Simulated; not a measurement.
# AsH₂ (doublet): wave-function methods side by side at scale of all distances = 1.133, cc-pVDZ

Aim: climb from Hartree-Fock through coupled cluster and multireference methods for AsH₂ (doublet) at one geometry and basis, and see what each rung misses.

Computed with an electronic-structure code, Gaussian basis. Level: cc-pVDZ, core rule «outside noble gas», up to 14 orbitals frozen.

To be run: UHF; CCSD(T) on ROHF; CCSD(T) on UHF; BCCD(T) on ROHF; CISD; CCSDT(Q) on ROHF; CCSDT(Q) on UHF; CASSCF and MRCISD+Q, 3 electrons in 3 orbitals; CASSCF and NEVPT2, 3 electrons in 3 orbitals; CASSCF and MRCISD+Q, 7 electrons in 6 orbitals; CASSCF and NEVPT2, 7 electrons in 6 orbitals; Full CI.

22 further runs of the same task are left out: 4 for a known fault of the program, 12 that didn't finish, 6 set aside as unsound or not needed.

## Step 1: The geometry

The geometry derives from a PBE0/def2-TZVP stationary point (not a proven minimum). All distances are scaled together. No spin-orbit coupling is included. The filled d shell of As may be among the frozen orbitals whatever the setting's name suggests; the logs give the count.

3 atoms, charge 0, spin multiplicity 2.

Atoms are counted from 1 here; the program's logs count them from 0.

Bond lengths: As1–H2 1.729 Å, As1–H3 1.729 Å. Angles: H2–As1–H3 90.7°.

In the tables R marks a restricted open-shell determinant and U an unrestricted one; 'pair' is the active space of 3 electrons in 3 orbitals; 'valence' is the active space of 7 electrons in 6 orbitals; energies count from the table's Hartree-Fock row.

## Step 2: UHF

in.yaml

```yaml
crystal:
  periodic: [false, false, false]
  atoms:
    - {symbol: As, position_ang: [0.000000, -0.031842, 0.000000]}
    - {symbol: H, position_ang: [0.000000, 1.183419, -1.230321]}
    - {symbol: H, position_ang: [0.000000, 1.183410, 1.230329]}
basis:
  gaussian: {orbitals: cc-pVDZ}
magnetization: {spin_polarized: true, initial_magnetization: 1}
hamiltonian: {xc: hf}
output: {orbitals: {seedname: orbitals}}
```

On the command line:

```console
$ dft run in.yaml --threads 1 --pin off --events-out ev --progress --plain --max-ram 2393MiB
```

What it wrote:

```text
Functional definition: HF
  name "HF"
  cite "Fock, Z. Phys. 61, 126 (1930) doi:10.1007/BF01340294"
  parent pbe
  exchange = exact_x
  correlation = 0
417 factors; integrals over basis functions are off by at most 8.6e-4 eV
mean field evaluation 1: about -60824.9135 eV, gradient 5.3e0 eV
mean field evaluation 2: about -60824.9143 eV, gradient 5.3e0 eV
mean field evaluation 4: about -60825.2504 eV, gradient 4.7e-1 eV
mean field evaluation 8: about -60825.2568 eV, gradient 6.5e-3 eV
mean field -60825.25677541 eV, -2235.2869576563 hartree, gradient 1.4e-5 eV, S^2 0.768715; 0 other end points of the search recorded, 0 dependent functions left out
reference -60825.25677541 eV, -2235.2869576563 hartree; 18, 17 occupied and 19, 20 virtual orbitals, 417 factors
Total energy: -60825.25677541 eV, -2235.2869576563 hartree
```

Run time: 0.39 s. Hardware: 1 thread of Arm Neoverse V1, shared host.

From the report: ⟨S²⟩ of the determinant 0.769 (pure doublet: 0.75).

## Step 3: CCSD(T) on ROHF

in.yaml, as its differences from that of step 2:

```diff
@@ -8,4 +8,3 @@
   gaussian: {orbitals: cc-pVDZ}
-magnetization: {spin_polarized: true, initial_magnetization: 1}
-hamiltonian: {xc: hf}
-output: {orbitals: {seedname: orbitals}}
+magnetization: {spin_polarized: false, initial_magnetization: 1}
+correlation: {method: ccsd_t, electrons: outside_noble_gas}
```

Same command.

What it wrote (excerpt; [...] marks lines left out):

```text
Functional definition: HF
  name "HF"
  cite "Fock, Z. Phys. 61, 126 (1930) doi:10.1007/BF01340294"
  parent pbe
[...]
417 factors; integrals over basis functions are off by at most 8.6e-4 eV
[...]
mean field -60825.14093033 eV, -2235.2827004284 hartree, gradient 5.8e-7 eV, S^2 0.750000; 1 other end points of the search recorded, 0 dependent functions left out
determinant -60825.14093033 eV, -2235.2827004284 hartree, with singles and doubles -60828.72948957 eV, -2235.4145775480 hartree
determinant -60821.90160098 eV, -2235.1636572703 hartree, with singles and doubles -60825.60800346 eV, -2235.2998650492 hartree
14 core orbitals not correlated: weight in the atoms' cores, before any rotation towards them, 1.000 or more for the frozen orbitals, at most 0.000 for the correlated occupied ones
reference -60825.14093033 eV, -2235.2827004284 hartree; 4, 3 occupied and 19, 20 virtual orbitals, 417 factors
second order -2.78792226 eV of doubles, -0.06414809 eV of singles
cycle   1  -3.58871376 eV  change   -1.5e-4 eV  update   4.0e-4
[...]
cycle   6  -3.58884155 eV  change   -5.1e-6 eV  update   3.0e-6
perturbative correction -0.08675214 eV, -0.0031880825 hartree
Total energy: -60828.81652403 eV, -2235.4177760053 hartree
```

Wall time 0.9 s (1 thread of Arm Neoverse V1, shared host).

From the report: correlation -3.6756 eV; T1 0.020; largest double amplitude 0.07.

## Step 4: CCSD(T) on UHF

in.yaml, as its differences from that of step 3:

```diff
@@ -8,3 +8,3 @@
   gaussian: {orbitals: cc-pVDZ}
-magnetization: {spin_polarized: false, initial_magnetization: 1}
+magnetization: {spin_polarized: true, initial_magnetization: 1}
 correlation: {method: ccsd_t, electrons: outside_noble_gas}
```

Same command.

What it wrote (excerpt; [...] marks lines left out):

```text
Functional definition: HF
  name "HF"
  cite "Fock, Z. Phys. 61, 126 (1930) doi:10.1007/BF01340294"
  parent pbe
[...]
417 factors; integrals over basis functions are off by at most 8.6e-4 eV
[...]
mean field -60825.25677541 eV, -2235.2869576563 hartree, gradient 2.3e-6 eV, S^2 0.768715; 1 other end points of the search recorded, 0 dependent functions left out
determinant -60825.25677541 eV, -2235.2869576563 hartree, with singles and doubles -60828.73456345 eV, -2235.4147640095 hartree
determinant -60822.14885494 eV, -2235.1727436858 hartree, with singles and doubles -60825.61543880 eV, -2235.3001382930 hartree
14 core orbitals not correlated: weight in the atoms' cores, before any rotation towards them, 1.000 or more for the frozen orbitals, at most 0.000 for the correlated occupied ones
reference -60825.25677541 eV, -2235.2869576563 hartree; 4, 3 occupied and 19, 20 virtual orbitals, 417 factors
second order -2.73473793 eV of doubles, -0.00000000 eV of singles
cycle   1  -3.47798798 eV  change   -2.0e-4 eV  update   5.1e-4
[...]
cycle   7  -3.47818155 eV  change   -3.6e-7 eV  update   6.3e-7
perturbative correction -0.08424110 eV, -0.0030958034 hartree
Total energy: -60828.81919805 eV, -2235.4178742739 hartree
```

It took 0.9 s on 1 thread of Arm Neoverse V1, shared host.

From the report: ⟨S²⟩ of the determinant 0.769 (pure doublet: 0.75); correlation -3.5624 eV; T1 0.015; largest double amplitude 0.07.

## Step 5: BCCD(T) on ROHF

in.yaml, as its differences from that of step 4:

```diff
@@ -8,3 +8,3 @@
   gaussian: {orbitals: cc-pVDZ}
-magnetization: {spin_polarized: true, initial_magnetization: 1}
-correlation: {method: ccsd_t, electrons: outside_noble_gas}
+magnetization: {spin_polarized: false, initial_magnetization: 1}
+correlation: {method: bccd_t, electrons: outside_noble_gas}
```

Same command.

What it wrote (excerpt; [...] marks lines left out):

```text
Functional definition: HF
  name "HF"
  cite "Fock, Z. Phys. 61, 126 (1930) doi:10.1007/BF01340294"
  parent pbe
[...]
417 factors; integrals over basis functions are off by at most 8.6e-4 eV
[...]
mean field -60825.14093033 eV, -2235.2827004284 hartree, gradient 5.8e-7 eV, S^2 0.750000; 1 other end points of the search recorded, 0 dependent functions left out
determinant -60825.14093033 eV, -2235.2827004284 hartree, with singles and doubles -60828.72948957 eV, -2235.4145775480 hartree
determinant -60821.90160098 eV, -2235.1636572703 hartree, with singles and doubles -60825.60800346 eV, -2235.2998650492 hartree
14 core orbitals not correlated: weight in the atoms' cores, before any rotation towards them, 1.000 or more for the frozen orbitals, at most 0.000 for the correlated occupied ones
reference -60825.14093033 eV, -2235.2827004284 hartree; 4, 3 occupied and 19, 20 virtual orbitals, 417 factors
second order -2.78792226 eV of doubles, -0.06414809 eV of singles
cycle   1  -3.58857339 eV  change   -1.4e-5 eV  update   3.4e-3
[...]
cycle   8  -3.58746179 eV  change    3.3e-6 eV  update   5.1e-6
perturbative correction -0.08814518 eV, -0.0032392754 hartree
Total energy: -60828.81653729 eV, -2235.4177764928 hartree
```

It took 1 s on 1 thread of Arm Neoverse V1, shared host.

From the report: correlation -3.6756 eV; largest double amplitude 0.07.

## Step 6: CISD

in.yaml, as its differences from that of step 5:

```diff
@@ -9,2 +9,2 @@
 magnetization: {spin_polarized: false, initial_magnetization: 1}
-correlation: {method: bccd_t, electrons: outside_noble_gas}
+correlation: {active_space: {ras: {orbitals: [3, 1, 19], electrons: 7, max_holes: 2, max_particles: 2}, fixed_orbitals: true}}
```

Launched as before.

What it wrote:

```text
Functional definition: HF
  name "HF"
  cite "Fock, Z. Phys. 61, 126 (1930) doi:10.1007/BF01340294"
  parent pbe
  exchange = exact_x
  correlation = 0
417 factors; integrals over basis functions are off by at most 8.6e-4 eV
mean field evaluation 1: about -60824.8977 eV, gradient 6.0e0 eV
mean field evaluation 2: about -60824.8982 eV, gradient 6.0e0 eV
mean field evaluation 4: about -60825.1402 eV, gradient 4.7e-1 eV
mean field evaluation 8: about -60825.1409 eV, gradient 2.0e-6 eV
mean field -60825.14093033 eV, -2235.2827004284 hartree, gradient 5.8e-7 eV, S^2 0.750000; 0 other end points of the search recorded, 0 dependent functions left out
reference -60825.14093033 eV, -2235.2827004284 hartree; 18, 17 occupied and 19, 20 virtual orbitals, 417 factors
state -60828.56656444 eV, -2235.4085901597 hartree
Total energy: -60828.56656444 eV, -2235.4085901597 hartree
```

Run time: 0.78 s. Hardware: 1 thread of Arm Neoverse V1, shared host.

From the report: 2,505 determinants.

## Step 7: CCSDT(Q) on ROHF

in.yaml, as its differences from that of step 6:

```diff
@@ -9,2 +9,2 @@
 magnetization: {spin_polarized: false, initial_magnetization: 1}
-correlation: {active_space: {ras: {orbitals: [3, 1, 19], electrons: 7, max_holes: 2, max_particles: 2}, fixed_orbitals: true}}
+correlation: {method: ccsdt_q, electrons: outside_noble_gas}
```

Same command.

What it wrote (excerpt; [...] marks lines left out):

```text
Functional definition: HF
  name "HF"
  cite "Fock, Z. Phys. 61, 126 (1930) doi:10.1007/BF01340294"
  parent pbe
[...]
702 factors; integrals over basis functions are off by at most 1.4e-7 eV
[...]
mean field -60825.14097524 eV, -2235.2827020787 hartree, gradient 9.8e-7 eV, S^2 0.750000; 1 other end points of the search recorded, 0 dependent functions left out
determinant -60825.14097524 eV, -2235.2827020787 hartree, with singles and doubles -60828.72954443 eV, -2235.4145795640 hartree
determinant -60821.90164300 eV, -2235.1636588144 hartree, with singles and doubles -60825.60805710 eV, -2235.2998670206 hartree
14 core orbitals not correlated: weight in the atoms' cores, before any rotation towards them, 1.000 or more for the frozen orbitals, at most 0.000 for the correlated occupied ones
reference -60825.14097524 eV, -2235.2827020787 hartree; 4, 3 occupied and 19, 20 virtual orbitals, 702 factors
second order -2.78796057 eV of doubles, -0.06414786 eV of singles
cycle   1  -3.36060098 eV  change   -5.1e-1 eV  update   6.5e-2
[...]
cycle  15  -3.69450330 eV  change   -3.6e-7 eV  update   2.7e-7
perturbative correction -0.00321818 eV, -0.0001182658 hartree
Total energy: -60828.83869672 eV, -2235.4185908367 hartree
```

Wall time 4.3 s (1 thread of Arm Neoverse V1, shared host).

From the report: correlation -3.6977 eV; T1 0.020; largest double amplitude 0.08.

## Step 8: CCSDT(Q) on UHF

in.yaml, as its differences from that of step 7:

```diff
@@ -8,3 +8,3 @@
   gaussian: {orbitals: cc-pVDZ}
-magnetization: {spin_polarized: false, initial_magnetization: 1}
+magnetization: {spin_polarized: true, initial_magnetization: 1}
 correlation: {method: ccsdt_q, electrons: outside_noble_gas}
```

The command is unchanged.

What it wrote (excerpt; [...] marks lines left out):

```text
Functional definition: HF
  name "HF"
  cite "Fock, Z. Phys. 61, 126 (1930) doi:10.1007/BF01340294"
  parent pbe
[...]
702 factors; integrals over basis functions are off by at most 1.4e-7 eV
[...]
mean field -60825.25681957 eV, -2235.2869592792 hartree, gradient 1.9e-6 eV, S^2 0.768714; 1 other end points of the search recorded, 0 dependent functions left out
determinant -60825.25681957 eV, -2235.2869592792 hartree, with singles and doubles -60828.73461801 eV, -2235.4147660147 hartree
determinant -60822.14890003 eV, -2235.1727453428 hartree, with singles and doubles -60825.61549318 eV, -2235.3001402912 hartree
14 core orbitals not correlated: weight in the atoms' cores, before any rotation towards them, 1.000 or more for the frozen orbitals, at most 0.000 for the correlated occupied ones
reference -60825.25681957 eV, -2235.2869592792 hartree; 4, 3 occupied and 19, 20 virtual orbitals, 702 factors
second order -2.73477604 eV of doubles, -0.00000000 eV of singles
cycle   1  -3.23888647 eV  change   -5.0e-1 eV  update   6.6e-2
[...]
cycle  15  -3.58168563 eV  change   -4.1e-7 eV  update   2.4e-7
perturbative correction -0.00320080 eV, -0.0001176274 hartree
Total energy: -60828.84170600 eV, -2235.4187014257 hartree
```

Run time: 4 s. Hardware: 1 thread of Arm Neoverse V1, shared host.

From the report: ⟨S²⟩ of the determinant 0.769 (pure doublet: 0.75); correlation -3.5849 eV; T1 0.015; largest double amplitude 0.08.

(Part 1 of 2 ends here.)
